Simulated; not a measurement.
# GdBi2IO4 (P4/mmm): melt, quench and glass, part 3 of 4

What does a liquid and a glass of the formula of GdBi2IO4 (P4/mmm) look like? Random packing, a short run at 3300 K, a quench and a relaxation.

DFT PBE, scalar-relativistic, plane waves, PAW. Earlier steps stand in the parts before.

**13. Relaxing the quenched cell, volume free**

File input.yaml:

```yaml
crystal:
  lattice:
    - [7.075260424, 0.0, 0.0]
    - [0.0, 7.075260424, 0.0]
    - [0.0, 0.0, 7.075260424]
  atoms:
    - { symbol: Bi, position: [0.0390768515, 0.5073651618, 0.7381843461] }
    - { symbol: Bi, position: [0.7566210589, 0.8747179399, 0.3403148055] }
    - { symbol: Bi, position: [0.9524661476, 0.0500847772, 0.8100533043] }
    - { symbol: Bi, position: [0.4612450399, 0.0219926618, 0.7639737517] }
    - { symbol: Gd, position: [0.3064074282, 0.9228212574, 0.1996801253], spin: 7.52 }
    - { symbol: Gd, position: [0.6373438853, 0.6244601867, 0.944753416], spin: 7.52 }
    - { symbol: I, position: [0.0233267931, 0.5363464271, 0.2612772924] }
    - { symbol: I, position: [0.4728913715, 0.2773184097, 0.2143164696] }
    - { symbol: O, position: [0.3213764045, 0.9445904999, 0.5164585868] }
    - { symbol: O, position: [0.2015160555, 0.2861983847, 0.7068504856] }
    - { symbol: O, position: [0.0883986887, 0.0749857741, 0.0628928664] }
    - { symbol: O, position: [0.6987118637, 0.83350729, 0.6564169045] }
    - { symbol: O, position: [0.8042150253, 0.334281308, 0.8164827189] }
    - { symbol: O, position: [0.751381073, 0.8920376073, 0.0034371836] }
    - { symbol: O, position: [0.3559498059, 0.7718703278, 0.915866298] }
    - { symbol: O, position: [0.5529639969, 0.6936979216, 0.2533617354] }
basis:
  ecutwfc: 420
kpoints:
  mp_grid: { grid: [1, 1, 1] }
hamiltonian:
  xc: pbe
scf:
  occupations: { method: gaussian, width: 0.05 }
  lower_state_search: "off"
output:
  forces: true
  stress: true
  eigenvalues: true
  populations: true
  hubbard: { sites: [{ species: Gd, l: f }] }
magnetization:
  spin_polarized: true
relax:
  adjacent_minimum: "off"
  f_tol: 0.05
  max_steps: 45
  cell: { stress_tol: 0.3, fix: [shape] }
```

On the command line:

```
> dft run input.yaml --threads 8 --pin off --max-ram 14336MiB --backend cpu --events-out ev --progress --plain --runs-dir out
```

What it wrote, cut to the lines that bear on the results:

```text
Warning: RAYON_NUM_THREADS=8 ignored (pool sized by the plan → 8); use --threads N
Gd: projections on atomic orbitals take those of the free atom [Kr 4d10] 4f7 5s2 5p6 5d1 6s2, of charge +0.00 (hamiltonian.pseudopotentials.projection_atoms); the dataset's partial waves leave at most 2.5e-4 of an orbital's norm unspanned inside its sphere
[...]
Pseudopotentials: kind: paw
Pseudopotential: Bi, paw, valence charge 15, recommended cutoff 420 eV (normal), Bi.paw
[...]
Starting moments: Σ|m| = 15.04 μB on 2 of 16 sites; this step starts from the density that it was given
[...]
spin=Collinear: Resta preconditioning applied to the charge; magnetization (m = ρ↑ − ρ↓) channel mixes plain (no charge-response kernel on spin).
[...]
SCF iter  11: F=-87820.451545 eV  HF=-87820.451545 eV  |F-HF|=1.53e-7  |Δ(HF+E_count)|=   7.44e-7  Δρ=3.42e-6 (↑3.04e-6 ↓3.42e-6)  dr2=2.02e-7  dr2_m=3.34e-9  M=14.000 μB ∫|m|=14.067 μB  ethr=8.99e-10  ⟨swp⟩=10.5  Hψ=1262  notcnv=0
[...]
```

**14. The log goes on: the quenched cell relaxed, volume free**

The log, continued, cut to the lines that bear on the results:

```text
relax step   2: F+E_penalty+E_count = -87820.45154469 eV  Δ(F+E_penalty+E_count) = -7.913e-1 eV  max|allowed force component| = 7.587e-1 eV/Å  Δτ_max = 0.1947 Å  P = -0.482 GPa  Ω = 370.033 Å³  energy of the carried Pulay correction = -2.821e-2 eV  fix = [alpha, beta, gamma, b/a, c/a]  [...]
relax step  33: F+E_penalty+E_count = -87823.18932968 eV  Δ(F+E_penalty+E_count) = -1.106e-2 eV  max|allowed force component| = 6.846e-2 eV/Å  Δτ_max = 0.0571 Å  P = +0.054 GPa  Ω = 359.404 Å³  energy of the carried Pulay correction = -9.431e-3 eV  fix = [alpha, beta, gamma, b/a, c/a]  [...]
```

**15. More of the same log: the quenched cell relaxed, volume free**

Output, continued:

```text
relax step  34: F+E_penalty+E_count = -87823.18983781 eV  Δ(F+E_penalty+E_count) = -5.081e-4 eV  max|allowed force component| = 2.668e-2 eV/Å  Δτ_max = 0.0099 Å  P = -0.022 GPa  Ω = 359.616 Å³  energy of the carried Pulay correction = -9.811e-3 eV  fix = [alpha, beta, gamma, b/a, c/a]  reactions: b/a +2.246, c/a +0.101 GPa; alpha +0.623, beta +0.566, gamma -0.376 GPa/rad  (7 SCF iters, dr2 threshold 2.93e-7 eV, accepted)
Initial wavefunctions: pseudopotential atomic-orbital guess (no wavefunctions were taken with the density)
iter 1 solved again at ethr=6.02e-8 eV; its pass at ethr=3.10e-3 eV (dr2=1.07e-4 eV) is discarded
SCF iter   1: F=—  HF=-87823.199189 eV  |F-HF|=—  |Δ(HF+E_count)|=         —  Δρ=1.17e-4 (↑1.17e-4 ↓1.17e-4)  dr2=1.30e-5  dr2_m=1.52e-7  M=14.000 μB ∫|m|=14.078 μB  β_m=0.30  ethr=6.02e-8  ⟨swp⟩=4.0  Hψ=1816  notcnv=0
preconditioner: auto → Resta (q_TF=auto, 2.427 Å⁻¹)  ε∞=3.5  [insulator: Δε(μ)=2.272 eV  Ē_g=15.246 eV  σ=0.050 eV  W_gap=1.00  n_scr=80 (ndim 8)  ℏωp=24.3 eV  f_vac=0.135  D(μ)=0.00/eV (n_scr^D=0)  ε∞_Penn≈3.5]
spin=Collinear: Resta preconditioning applied to the charge; magnetization (m = ρ↑ − ρ↓) channel mixes plain (no charge-response kernel on spin).
SCF iter   2: F=—  HF=-87823.201770 eV  |F-HF|=—  |Δ(HF+E_count)|=   2.58e-3  Δρ=8.05e-5 (↑8.04e-5 ↓8.05e-5)  dr2=4.74e-6  dr2_m=7.45e-8  M=14.000 μB ∫|m|=14.078 μB  β_m=0.46  ethr=7.32e-9  ⟨swp⟩=2.0  Hψ=306  notcnv=0
SCF iter   3: F=—  HF=-87823.203931 eV  |F-HF|=—  |Δ(HF+E_count)|=   2.16e-3  Δρ=3.17e-5 (↑3.16e-5 ↓3.17e-5)  dr2=8.14e-7  dr2_m=1.35e-8  M=14.000 μB ∫|m|=14.078 μB  β_m=0.53  ethr=2.66e-9  ⟨swp⟩=2.0  Hψ=326  notcnv=0
SCF iter   4: F=—  HF=-87823.204305 eV  |F-HF|=—  |Δ(HF+E_count)|=   3.74e-4  Δρ=2.27e-6 (↑2.27e-6 ↓2.09e-6)  dr2=4.17e-8  dr2_m=3.45e-10  M=14.000 μB ∫|m|=14.078 μB  β_m=0.49  ethr=4.57e-10  ⟨swp⟩=2.0  Hψ=340  notcnv=0
SCF iter   5: F=—  HF=-87823.204342 eV  |F-HF|=—  |Δ(HF+E_count)|=   3.67e-5  Δρ=9.08e-7 (↑9.08e-7 ↓9.01e-7)  dr2=1.05e-8  dr2_m=9.04e-11  M=14.000 μB ∫|m|=14.078 μB  β_m=0.64  ethr=2.34e-11  ⟨swp⟩=2.5  Hψ=391  notcnv=0
SCF iter   6: F=-87823.204342 eV  HF=-87823.204342 eV  |F-HF|=1.02e-9  |Δ(HF+E_count)|=   3.58e-8  Δρ=5.18e-7 (↑5.18e-7 ↓5.09e-7)  dr2=4.62e-9  dr2_m=6.17e-12  M=14.000 μB ∫|m|=14.078 μB  ethr=3.24e-12  ⟨swp⟩=6.5  Hψ=895  notcnv=0
SCF 35 converged in 6 iterations: F = -87823.204342 eV  dr2 = 4.62e-9
relax step  35: F+E_penalty+E_count = -87823.20434199 eV  Δ(F+E_penalty+E_count) = -1.450e-2 eV  max|allowed force component| = 2.623e-2 eV/Å  Δτ_max = 0.0000 Å  P = +0.029 GPa  Ω = 359.616 Å³  fix = [alpha, beta, gamma, b/a, c/a]  reactions: b/a +2.248, c/a +0.100 GPa; alpha +0.625, beta +0.569, gamma -0.373 GPa/rad  stress off target by 2.86e-2 GPa on what of the cell is left free  SCF on the basis re-selected at this cell (its energy is not comparable with the rows above)  (6 SCF iters)
basis re-selected at this cell: Δ(F+E_penalty+E_count) = -1.450e-2 eV, ΔP = +0.051 GPa vs the last step (what re-selecting the basis moved, of the pressure what is left beyond the Pulay correction that the steps carried, after the strain that the cell walked since its last selection, with what the two solves' SCF thresholds leave and, on support functions, any second-order correction that the steps lacked; it is no measure of the basis error at this ecutwfc). This SCF's stress stands 2.86e-2 GPa from its target on what of the cell is left free (relax.cell.stress_tol is 3.00e-1 GPa) and its largest allowed force component is 2.62e-2 eV/Å (relax.f_tol is 5.00e-2 eV/Å): within both
SCF converged after 6 iterations
Magnetization: 14.0000 μB (96.0000 up, 82.0000 down)
Absolute magnetization: 14.0796 μB (∫|ρ↑−ρ↓|, with the PAW one-centre terms)
Spin contamination: 0.0165 ħ² per cell (⟨S²⟩ above its minimum at these occupations)
Per-site moments (μB) at R_I (Å): [(0.00041328502421401545, 0.9093445251352388), (0.0005683587295337887, 0.8784456912642795), (0.0007943203816129477, 0.8895217960949627), (0.0011597391843920456, 0.8883202284924534), (6.702989206610122, 0.8808759189544524), (6.790714455861628, 0.9378172376364257), (-0.004472035853296552, 1.2784183574718309), (-0.0019855720167150036, 1.319934623898552), (0.004638819997449823, 0.8883202284924534), (0.001789232790806549, 0.8947309346077067), (0.009879453159590025, 0.9138289997043111), (-0.007647114539226416, 0.8850714707555617), (0.002834638300875416, 0.9093445251352388), (0.0038106430162347027, 0.933578689283051), (0.00680675672588579, 0.8808759189544524), (0.0018697658788215839, 0.8784456912642795)]
Free energy (F): -87823.204342 eV
Harris-Foulkes:  -87823.204342 eV  (|F-HF|=1.02e-9)
Internal energy: -87823.204342 eV  (E = F + TS)
E sigma→0 (E₀):  -87823.204342 eV
Fermi energy:    8.181663 eV
--- Per-component energies (eV) ---
  E_band       = -1438.653208
  E_kinetic    = 3782.227625
  E_local      = -19858.214034  (includes V_loc(G=0)·N_el)
  E_nonlocal   = 3036.492942
  E_hartree    = 8084.116719
  E_xc         = -1920.800804
  E_vxc        = -2095.734328  (∫ρ·V_xc dr)
  E_paw        = -66448.066769  (= ΣΔE_a)
  E_vpaw       = -2471.680868  (= ΣTr[D̂ρ^β])
  E_aug_tail   = 0.017165  (compensation charges beyond the density's cutoff)
  E_ewald      = -14498.977185
  E_smearing   = -0.000000  (= −TS)
  E_closure    = -0.000000  (closes the sum)
  Σ components = -87823.204342   (vs F -87823.204342, Δ=0.00e0)
--- Forces (eV/Å), atoms counted from 1 ---
  atom   1  Bi    -0.01081810    -0.00024702    -0.00088334
  atom   2  Bi    -0.01962167     0.00500728     0.01164229
  atom   3  Bi     0.01889282     0.00632352    -0.00660686
  atom   4  Bi    -0.02240423    -0.00241993    -0.00027111
  atom   5  Gd    -0.00346964    -0.00016934     0.00723907
  atom   6  Gd     0.00941379    -0.00842983     0.00066367
  atom   7  I      0.00434561    -0.00371394    -0.00264828
  atom   8  I     -0.00344137     0.00169868     0.00473868
  atom   9  O     -0.00401343     0.01553188     0.00237068
  atom  10  O      0.00947293    -0.00831136     0.00657106
  atom  11  O      0.00095933    -0.00158708     0.00576849
  atom  12  O      0.00297977     0.00356812    -0.02622587
  atom  13  O      0.00135157    -0.00702938    -0.00078231
  atom  14  O      0.00223636    -0.00412731     0.00982516
  atom  15  O      0.00158452    -0.00142801    -0.01178399
  atom  16  O      0.01252090     0.00529969     0.00041194
  max |Σ_I F_I| component: 3.40e-5 eV/Å
--- Stress (GPa, compression-positive) ---
       -2.320180       0.373268      -0.569206
        0.373268       2.276845      -0.625096
       -0.569206      -0.625096       0.129062
  P = ⅓ Tr σ = 0.0286 GPa (0.286 kbar)
--- Band table (eV) ---
  k-point 0 ↑: bands = ["-37.2304", "-37.2292", "-37.1811", "-37.1635", "-37.1524", "-37.0683", "-37.0572", "-37.0281", "-36.9761", "-36.9705", "-36.3624", "-35.5856", "-15.3559", "-15.2812", "-15.2601", "-15.1774", "-15.1699", "-15.0100", "-14.8948", "-14.8569", "-14.8463", "-14.8034", "-14.7738", "-14.7540", "-14.7272", "-14.7089", "-14.7024", "-14.6831", "-14.6546", "-14.6422", "-14.6231", "-14.5908", "-14.2959", "-14.0348", "-13.9466", "-13.3312", "-13.2715", "-13.2601", "-10.3564", "-9.6339", "-9.2282", "-8.9738", "-8.8976", "-8.8635", "-8.7367", "-8.6565", "-4.8660", "-4.5545", "-2.4964", "-2.1839", "-2.0998", "-1.1146", "3.0494", "3.2221", "3.3360", "3.4061", "3.5625", "3.7729", "3.8297", "3.9248", "4.0167", "4.0598", "4.1295", "4.1570", "4.2018", "4.2394", "4.2558", "4.3993", "4.4378", "4.6307", "4.7163", "4.7748", "4.7895", "4.8586", "4.9006", "4.9067", "4.9715", "5.0424", "5.0992", "5.2023", "5.3064", "5.3901", "5.4828", "5.5491", "5.6319", "5.6945", "5.8156", "5.9757", "6.0346", "6.1586", "6.2302", "6.3054", "6.4033", "6.5205", "6.7937", "7.0454", "9.7476", "10.1402", "10.3795", "10.8050", "10.8234", "11.3757", "11.4881", "11.5834", "11.9488", "12.2445", "12.4614", "12.5719", "12.7003", "12.9168", "12.9639", "13.0995", "13.4374", "13.5255", "13.6790", "14.0693"]
  k-point 0 ↓: bands = ["-37.2301", "-37.2289", "-37.1819", "-37.1642", "-37.1532", "-37.0687", "-37.0579", "-37.0286", "-36.9770", "-36.9717", "-33.3254", "-32.5431", "-15.3487", "-15.2784", "-15.2592", "-15.1764", "-15.1664", "-14.9947", "-14.8880", "-14.8463", "-14.8412", "-14.8013", "-14.7558", "-14.7455", "-14.7261", "-14.7079", "-14.6867", "-14.6792", "-14.6526", "-14.6402", "-14.6192", "-14.5900", "-12.6006", "-12.2670", "-11.8932", "-11.5188", "-11.3433", "-11.2982", "-10.2327", "-9.4343", "-9.0929", "-8.8042", "-8.7983", "-8.6122", "-8.3994", "-8.1050", "-4.8612", "-4.5415", "-2.4817", "-2.1645", "-2.0804", "-1.0988", "3.1152", "3.2886", "3.4960", "3.5429", "3.6969", "3.9050", "3.9463", "4.1316", "4.3908", "4.5093", "4.6624", "4.8848", "4.9151", "4.9697", "5.1651", "5.3137", "5.3275", "5.4989", "5.5409", "5.6415", "5.7434", "5.8771", "5.9789", "6.0860", "6.1116", "6.2249", "6.2877", "6.3851", "6.7346", "7.0302", "9.3179", "9.3663", "9.4180", "9.4662", "9.5138", "9.5724", "9.5859", "9.8163", "10.0991", "10.1462", "10.1609", "10.2422", "10.2992", "10.3050", "10.3581", "10.3959", "10.5029", "10.8986", "10.9474", "11.5234", "11.7386", "11.7856", "12.3184", "12.6032", "12.7473", "12.8558", "13.1079", "13.1591", "13.3204", "13.5912", "13.8226", "13.8331", "14.1783", "14.4126"]
--- Relaxed structure (34 steps of the walk, 33 accepted, 1 SCFs on fresh bases) ---
  F+E_penalty+E_count = -87823.20434199 eV   max|allowed force component| = 2.623e-2 eV/Å   (the final SCF, on the basis selected at the relaxed cell)
  cell:  # Å, volume = 359.6158 Å³
    - [7.111254845618341, -1.8429119011460873e-111, -1.6555107749132446e-111]
    - [-1.8429119011460873e-111, 7.111254845618341, 1.2467852991497883e-111]
    - [-1.6555107749132446e-111, 1.2467852991497883e-111, 7.111254845618341]
  atoms:
    - { symbol: Bi, position: [0.06197884059979958, 0.5829817460953571, 0.756010742418265] }
    - { symbol: Bi, position: [0.7738693096969115, 0.8040093857230922, 0.32630803958853644] }
    - { symbol: Bi, position: [0.8852953062988105, 0.07443559336347486, 0.8322881885756094] }
    - { symbol: Bi, position: [0.34344771999830953, 0.12174516749149562, 0.7731238690959266] }
    - { symbol: Gd, position: [0.24408337024621884, 0.8321190826272, 0.13420612877967336] }
    - { symbol: Gd, position: [0.5978699856651148, 0.6053417950656872, 0.8667141651618552] }
    - { symbol: I, position: [0.074975317431327, 0.46819957598920364, 0.30420708004353064] }
    - { symbol: I, position: [0.4981672530123141, 0.15962107844807186, 0.32563217942360995] }
    - { symbol: O, position: [0.09212042803654955, 1.0758681374503964, 0.6105320690005736] }
    - { symbol: O, position: [0.340137434350511, 0.4242521750888408, 0.8120231835027248] }
    - { symbol: O, position: [0.1386589316013567, 0.10322060514708475, 0.011248917517069168] }
    - { symbol: O, position: [0.7528882824132533, 0.7435626611703767, 0.6211684221144184] }
    - { symbol: O, position: [0.8373629907588218, 0.3879752720325754, 0.8432957684894709] }
    - { symbol: O, position: [0.9130587571207263, 0.7678941074002085, -0.032048140374495854] }
    - { symbol: O, position: [0.3315056519954402, 0.7894123757256519, 0.8501126743819388] }
    - { symbol: O, position: [0.5384719102745343, 0.7056371761812821, 0.16949700238129356] }
--- Löwdin populations: 16 sites ---
  site symbol       q [e]    m [muB]
     0     Bi     13.6849     0.0012
     1     Bi     13.8682     0.0038
     2     Bi     13.6856     0.0039
     3     Bi     13.7279     0.0027
     4     Gd     17.1971     6.9549
     5     Gd     17.0214     6.9580
     6      I     17.0121    -0.0054
     7      I     17.1242    -0.0027
     8      O      6.8084     0.0048
     9      O      6.7734     0.0075
    10      O      6.7463     0.0170
    11      O      6.7604    -0.0040
    12      O      6.7815     0.0087
    13      O      6.7954     0.0083
    14      O      6.6762     0.0217
    15      O      6.6952     0.0112
  spilling = 0.003606 (of n_electrons = 178.000000)
--- Occupation matrices: 2 shells (Löwdin-built; ε = 2.00e-2, provisional) ---
  Gd4 f_4F: site group C1 (1)
  Gd4 f_4F up     Tr n = 6.9937  λ = 0.998 0.999 0.999 0.999 0.999 1.000 1.000  [7× z3 0.14 A(1.00)]
  Gd4 f_4F dn     Tr n = 0.1576  λ = 0.006 0.011 0.018 0.019 0.029 0.035 0.041  [7× z3 0.14 A(1.00)]
  Gd5 f_4F: site group C1 (1)
  Gd5 f_4F up     Tr n = 6.9946  λ = 0.998 0.999 0.999 0.999 1.000 1.000 1.000  [7× z3 0.14 A(1.00)]
  Gd5 f_4F dn     Tr n = 0.1285  λ = 0.006 0.010 0.013 0.016 0.018 0.025 0.040  [7× z3 0.14 A(1.00)]
  Tr n, λ and their labels are of the run-group-symmetrised matrices; stabiliser: 1 of 2 elements of G0×{1,Θ} (closed), max defect 8.3e-16 at τ = 4.2e-3
```

It took 69 s on 8 threads of Arm Neoverse V1, shared host; peak memory 0.68 GiB.

The steps of the relaxation, one in 2:

```csv
step,energy from step 1 (eV/cell),largest force component (eV/Å),pressure (GPa),volume (Å³)
1,0.0000,1.4885,2.75,354.18
3,-1.2759,0.7002,0.11,366.18
5,-1.8769,0.5839,0.36,364.83
7,-2.0728,0.3261,-0.06,365.18
9,-2.1853,0.6068,0.49,357.34
11,-2.4294,0.3462,-0.16,352.16
13,-2.6989,0.3696,0.30,346.38
15,-2.8573,0.1754,0.06,348.77
17,-3.0178,0.2724,-0.43,347.12
19,-3.1607,0.2763,-0.09,339.12
21x,-3.1655,0.3260,-0.13,336.05
23,-3.2228,0.0942,-0.01,336.38
25,-3.2760,0.2218,0.22,339.63
27,-3.4140,0.3114,0.27,352.13
29,-3.4877,0.2363,-0.11,355.98
31,-3.5238,0.1145,-0.03,358.63
33,-3.5291,0.0685,0.05,359.40
35,-3.5441,0.0262,0.03,359.62
```

Step 1 is the start. Step 35 repeats the geometry before on a plane-wave basis chosen anew for that cell, so the energy can jump there without any move; the table keeps such jumps. 1 step was tried and not accepted (21; marked x where the table lists them).

| input's cell | before | after | change |
| --- | --- | --- | --- |
| a (Å) | 7.075 | 7.111 | +0.5 % |
| b (Å) | 7.075 | 7.111 | +0.5 % |
| c (Å) | 7.075 | 7.111 | +0.5 % |
| volume (Å³/atom) | 22.14 | 22.48 | +1.5 % |

The atom that moved most is O9, by 1.99 Å, apart from the change of the cell.

(Part 3 of 4 ends here.)
